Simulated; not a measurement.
# H₃OSSb (SMILES O[S][SbH2]): one structure at several levels

The atoms stand at a structure displaced at random from a GFN2-xTB minimum. How far do the functionals agree with CCSD(T) there?

Computed with an electronic-structure code, Gaussian basis. Level: single points in def2-TZVPP.

Cores are frozen in the correlated methods. Filled d shells of the heavier atoms are correlated. Core potentials replace the inner electrons past krypton, and spin-orbit coupling is left out.

## (1) The starting structure

6 atoms, charge 0, spin multiplicity 1.

Atoms are counted from 1 here; the program's logs count them from 0.

Bond lengths: O1–S2 1.664 Å, O1–H4 1.025 Å, S2–Sb3 2.360 Å, Sb3–H5 1.752 Å, Sb3–H6 1.711 Å. Angles: S2–O1–H4 109.1°, O1–S2–Sb3 91.3°, S2–Sb3–H5 91.8°, S2–Sb3–H6 92.5°, H5–Sb3–H6 87.6°.

Geometry (Å):

```mol
H3OSSb
  3D, bonds by distance, orders not assigned

  6  5  0  0  0  0  0  0  0  0999 V2000
   -0.0597   -1.8114   -0.1349 O   0  0
   -0.9786   -0.4282   -0.0310 S   0  0
    0.9491    0.8925    0.3013 Sb  0  0
   -0.6806   -2.6274   -0.1379 H   0  0
    0.6319    1.8173   -1.1522 H   0  0
    0.0760    2.0844    1.1643 H   0  0
  1  2  8  0
  1  4  8  0
  2  3  8  0
  3  5  8  0
  3  6  8  0
M  END
```

## (2) CCSD(T)/def2-TZVPP

run/in.yaml reads:

```yaml
crystal:
  periodic: [false, false, false]
  atoms:
    - {symbol: O, position_ang: [-0.059700, -1.811400, -0.134900]}
    - {symbol: S, position_ang: [-0.978600, -0.428200, -0.031000]}
    - {symbol: Sb, position_ang: [0.949100, 0.892500, 0.301300]}
    - {symbol: H, position_ang: [-0.680600, -2.627400, -0.137900]}
    - {symbol: H, position_ang: [0.631900, 1.817300, -1.152200]}
    - {symbol: H, position_ang: [0.076000, 2.084400, 1.164300]}
basis:
  gaussian: {orbitals: def2-TZVPP}
correlation: {method: ccsd_t}
output: {forces: true}
```

No record of the launch command was kept for these runs.

The log of the run, cut to the lines that bear on the results:

```text
Functional definition: HF
  name "HF"
  cite "Fock, Z. Phys. 61, 126 (1930) doi:10.1007/BF01340294"
  parent pbe
[...]
1137 factors; integrals over basis functions are off by at most 6.7e-4 eV
[...]
mean field -19412.69206449 eV, -713.4032749748 hartree, gradient 2.2e-6 eV, S^2 0.000000; 0 other end points of the search recorded, 0 dependent functions left out
10 core orbitals not correlated: weight in the atoms' cores, before any rotation towards them, 1.000 or more for the frozen orbitals, at most 0.000 for the correlated occupied ones
reference -19412.69206449 eV, -713.4032749748 hartree; 15, 15 occupied and 140, 140 virtual orbitals, 1137 factors
second order -21.03977489 eV of doubles, -0.00000000 eV of singles
cycle   1  -20.85124135 eV  change    1.9e-1 eV  update   1.1e-1
[...]
cycle  13  -21.52081835 eV  change   -1.2e-7 eV  update   2.8e-6
perturbative correction -0.79820587 eV, -0.0293335248 hartree
[...]
working
working
Total energy: -19435.01108871 eV, -714.2234839865 hartree
Atom 0 at    -0.059700    -1.811400    -0.134900 Å, force    -0.749479    -3.396496    -0.186244 eV/Å
Atom 1 at    -0.978600    -0.428200    -0.031000 Å, force    -1.267615     0.385428     0.083726 eV/Å
Atom 2 at     0.949100     0.892500     0.301300 Å, force     0.109709     1.149067    -0.499545 eV/Å
Atom 3 at    -0.680600    -2.627400    -0.137900 Å, force     1.412028     2.235785     0.072210 eV/Å
Atom 4 at     0.631900     1.817300    -1.152200 Å, force     0.363225    -0.255863     0.481890 eV/Å
Atom 5 at     0.076000     2.084400     1.164300 Å, force     0.132132    -0.117920     0.047962 eV/Å
Dipole moment:     0.056052    -0.092613     0.077659 e Å
```

Wall time 2.8 min (4 threads, shared host); peak memory 2.7 GiB.

## (3) PBE0-D4/def2-TZVPP

run/in.yaml: that of step 2 with these lines changed.

```diff
@@ -11,3 +11,3 @@
   gaussian: {orbitals: def2-TZVPP}
-correlation: {method: ccsd_t}
-output: {forces: true}
+hamiltonian: {xc: pbe0, dispersion: d4}
+output: {forces: true, orbitals: {seedname: orbitals}}
```

The log in run was not kept; the run's report gives a total energy of -19463.649442 eV.

It took 1.7 s on 4 threads, shared host; peak memory 0.34 GiB.

## (4) wB97M-V/def2-TZVPP

run/in.yaml: that of step 3 with these lines changed.

```diff
@@ -11,3 +11,3 @@
   gaussian: {orbitals: def2-TZVPP}
-hamiltonian: {xc: pbe0, dispersion: d4}
-output: {forces: true, orbitals: {seedname: orbitals}}
+hamiltonian: {xc: {name: wB97M-V}}
+output: {forces: true}
```

The log in run was not kept; the run's report gives a total energy of -19466.933855 eV.

It took 5.5 s on 4 threads, shared host; peak memory 0.44 GiB.

## (5) r2SCAN-D4/def2-TZVPP

run/in.yaml: that of step 4 with these lines changed.

```diff
@@ -11,3 +11,3 @@
   gaussian: {orbitals: def2-TZVPP}
-hamiltonian: {xc: {name: wB97M-V}}
+hamiltonian: {xc: r2scan, dispersion: d4}
 output: {forces: true}
```

The log in run was not kept; the run's report gives a total energy of -19470.171748 eV.

Wall time 2.6 s (4 threads, shared host); peak memory 0.2 GiB.

## (6) PBE-D4/def2-TZVPP

run/in.yaml: that of step 5 with these lines changed.

```diff
@@ -11,3 +11,3 @@
   gaussian: {orbitals: def2-TZVPP}
-hamiltonian: {xc: r2scan, dispersion: d4}
+hamiltonian: {xc: pbe, dispersion: d4}
 output: {forces: true}
```

The log in run was not kept; the run's report gives a total energy of -19462.640847 eV.

Run time: 1.2 s. Hardware: 4 threads, shared host; peak memory 0.18 GiB.

## (7) CAM-B3LYP-D4/def2-TZVPP

run/in.yaml: that of step 6 with these lines changed.

```diff
@@ -11,3 +11,3 @@
   gaussian: {orbitals: def2-TZVPP}
-hamiltonian: {xc: pbe, dispersion: d4}
+hamiltonian: {xc: {name: CAM-B3LYP}, dispersion: d4}
 output: {forces: true}
```

The log in run was not kept; the run's report gives a total energy of -19468.766544 eV.

Run time: 2 s. Hardware: 4 threads, shared host; peak memory 0.38 GiB.

## (8) revPBE-D4/def2-TZVPP

run/in.yaml: that of step 7 with these lines changed.

```diff
@@ -11,3 +11,3 @@
   gaussian: {orbitals: def2-TZVPP}
-hamiltonian: {xc: {name: CAM-B3LYP}, dispersion: d4}
+hamiltonian: {xc: {name: revPBE}, dispersion: d4}
 output: {forces: true}
```

The log of the run, cut to the lines that bear on the results:

```text
Functional definition: revPBE
  name "revPBE"
  cite "Zhang & Yang, Phys. Rev. Lett. 80, 890 (1998) doi:10.1103/PhysRevLett.80.890"
  cite "Perdew, Burke & Ernzerhof, Phys. Rev. Lett. 77, 3865 (1996) doi:10.1103/PhysRevLett.77.3865"
[...]
995 factors; their error is unknown
[...]
mean field -19468.09786662 eV, -715.4394006476 hartree, gradient 1.8e-5 eV, S^2 0.000000; 0 other end points of the search recorded, 0 dependent functions left out
[...]
reference -19468.09791532 eV, -715.4394024374 hartree; 25, 25 occupied and 140, 140 virtual orbitals, 995 factors
Total energy: -19468.48082426 eV, -715.4534740812 hartree
Atom 0 at    -0.059700    -1.811400    -0.134900 Å, force    -0.269632    -3.346403    -0.224933 eV/Å
Atom 1 at    -0.978600    -0.428200    -0.031000 Å, force    -1.672998     0.604121     0.070367 eV/Å
Atom 2 at     0.949100     0.892500     0.301300 Å, force     0.650351     0.778222    -0.300864 eV/Å
Atom 3 at    -0.680600    -2.627400    -0.137900 Å, force     1.120794     1.799015     0.079232 eV/Å
Atom 4 at     0.631900     1.817300    -1.152200 Å, force     0.263464    -0.014041     0.153433 eV/Å
Atom 5 at     0.076000     2.084400     1.164300 Å, force    -0.091979     0.179085     0.222765 eV/Å
Dipole moment:     0.079471    -0.130646     0.077867 e Å
```

Wall time 1.2 s (4 threads, shared host); peak memory 0.18 GiB.

## (9) Side by side

| method | RMS force component (eV/Å) | RMS error against CCSD(T) (eV/Å) | angle to CCSD(T) forces (°) | dipole (D) |
| --- | --- | --- | --- | --- |
| CCSD(T) | 1.129 | reference | reference | 0.64 |
| PBE0-D4 | 1.069 | 0.172 | 8.4 | 0.72 |
| wB97M-V | 1.089 | 0.118 | 5.7 | 0.68 |
| r2SCAN-D4 | 1.068 | 0.100 | 4.1 | 0.78 |
| PBE-D4 | 1.016 | 0.260 | 12.6 | 0.79 |
| CAM-B3LYP-D4 | 1.087 | 0.148 | 7.3 | 0.70 |
| revPBE-D4 | 1.062 | 0.292 | 14.9 | 0.82 |

Energy less the free neutral atoms in their ground states at the same level (atoms from separate runs):

Differences are taken before rounding.

| method | rung | energy less atoms (kJ/mol) | from CCSD(T) (kJ/mol) |
| --- | --- | --- | --- |
| PBE-D4 | GGA | -1534.7 | -121.8 |
| revPBE-D4 | GGA | -1481.7 | -68.7 |
| r2SCAN-D4 | meta-GGA | -1479.1 | -66.1 |
| PBE0-D4 | hybrid | -1464.1 | -51.1 |
| CAM-B3LYP-D4 | range-separated hybrid | -1484.9 | -71.9 |
| wB97M-V | range-separated hybrid | -1488.9 | -75.9 |
| Hartree-Fock | wavefunction | -811.1 | +601.8 |
| MP2 | wavefunction | -1413.8 | -0.9 |
| CCSD | wavefunction | -1371.8 | +41.2 |
| CCSD(T) | wavefunction | -1413.0 | 0 |

What each level took, beside its miss in the forces (shared host):

| method | time | RMS force error (eV/Å) |
| --- | --- | --- |
| CCSD(T) | 2.8 min | 0 |
| PBE0-D4 | 1.7 s | 0.172 |
| wB97M-V | 5.5 s | 0.118 |
| r2SCAN-D4 | 2.6 s | 0.100 |
| PBE-D4 | 1.2 s | 0.260 |
| CAM-B3LYP-D4 | 2 s | 0.148 |
| revPBE-D4 | 1.2 s | 0.292 |

## (10) Summary of results

```
                                  quantity                                                                                                  value
energy less free atoms, CCSD(T)/def2-TZVPP                                                                                         -1413.0 kJ/mol
                       RMS force component                                                                   1.016 to 1.129 eV/Å over the methods
                           RMS force error  PBE0-D4 0.172, wB97M-V 0.118, r2SCAN-D4 0.100, PBE-D4 0.260, CAM-B3LYP-D4 0.148, revPBE-D4 0.292 eV/Å
                    HOMO and LUMO, PBE0-D4                                                                                     -6.16 and -1.29 eV
                             T1 diagnostic                                                                                                  0.014
```

In words: Against CCSD(T) the functionals' energies less atoms differ by -121.8 to -51.1 kJ/mol, PBE-D4 by -121.8 kJ/mol. A larger basis would deepen the CCSD(T) value, while the functionals are nearly converged already, so the order here is not reliable. For forces r2SCAN-D4 does best and revPBE-D4 worst. Frozen-core CCSD(T) forces in triple zeta carry basis errors of their own, and this is one geometry, so small gaps rank nothing.
